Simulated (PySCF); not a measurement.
**Krypton: the same states on changed settings**

One table from this session's results is given with a row withheld; the runs are named, their logs left out.

Method: unrestricted determinants in a Gaussian basis, no spin-orbit coupling in the energies. Code: PySCF 2.14.0.

6 further runs of the same task are left out: 6 set aside as unsound or not needed.

## Starting point

| Property | Result |
| --- | --- |
| Element | krypton (Z = 36) |
| Basis | def2-SVP (5s4p3d, 32 functions) |
| Hamiltonian | no relativity, point nucleus |
| State 1 | Kr: [Kr], closed-shell 1S |
| State 2 | Kr⁺: [Ar] 3d10 4s2 4p5, 2P determinant |
| Methods | UHF, BP86, B3LYP, MP2, CCSD(T) |
| Core shells frozen in the correlated runs | valence: [Ar] 3d10 (for Kr) |

The outer shells:

Kr [Kr]
```
[Ar] core
3d [↑↓][↑↓][↑↓][↑↓][↑↓]
4s [↑↓]
4p [↑↓][↑↓][↑↓]
```

Kr+ [Ar] 3d10 4s2 4p5
```
[Ar] core
3d [↑↓][↑↓][↑↓][↑↓][↑↓]
4s [↑↓]
4p [↑↓][↑↓][↑ ]
```

The sound run (def2-SVP, the non-relativistic Hamiltonian (point nucleus), symmetry-adapted start, fine grid, valence correlation) gave:

```
species             method  energy (hartree)
     Kr                UHF       -2751.66988
     Kr               BP86       -2753.70597
     Kr              B3LYP       -2753.45479
     Kr      MP2 (valence)       -2751.79530
     Kr  CCSD(T) (valence)       -2751.80720
    Kr⁺                UHF       -2751.18533
    Kr⁺               BP86       -2753.18444
    Kr⁺              B3LYP       -2752.93523
    Kr⁺      MP2 (valence)       -2751.28583
    Kr⁺  CCSD(T) (valence)       -2751.30201
```

One driver process ran all states and methods and kept the integrals in memory. Each run is shown as a PySCF script that sums up its settings (the driver passes frozen orbitals as a list and adds second-order terms of double hybrids); the logs are those of the runs themselves.

Set-up of the first run:

It was started by

```
> OMP_NUM_THREADS=1 python atomrun2.py TASK.json OUT
```

Contents of input.py:

```python
from pyscf import gto, scf, dft, mp, cc
import basis_set_exchange as bse
mol = gto.M(atom="Kr 0 0 0", charge=0, spin=0, symmetry="D2h",
            basis=gto.basis.parse(bse.get_basis("def2-SVP", elements=["Kr"], fmt="nwchem", header=False)))
mf = scf.UHF(mol)
mf.irrep_nelec = {'Ag': (6, 6), 'B1g': (1, 1), 'B2g': (1, 1), 'B3g': (1, 1), 'B1u': (3, 3), 'B2u': (3, 3), 'B3u': (3, 3)}
mf.init_guess = "1e"
mf.max_cycle = 50
mf.kernel()
```

Steps of the session up to this table: Changed run, Kr: the ladder of methods; Changed run, Kr⁺.

One table of the session follows, with a row left open; its other results are not shown here.

Ionisation energy of Kr:

```
 method  sound run (eV)
    UHF               ?
   BP86          14.191
  B3LYP          14.138
    MP2          13.863
SCS-MP2          13.786
   CCSD          13.744
CCSD(T)          13.747
```

Q: Estimate the row for UHF from the others.

The run gave: sound run (eV): 13.185. In the column «sound run (eV)» it is the lowest.

Run times: 20 of the runs behind this (PySCF) needed 0.01 to 0.53 s of wall time each (median 0.12 s), on one thread of Arm Neoverse V1. The hosts were shared, so the times are rough. Work shared with other runs, such as the integrals, isn't counted.
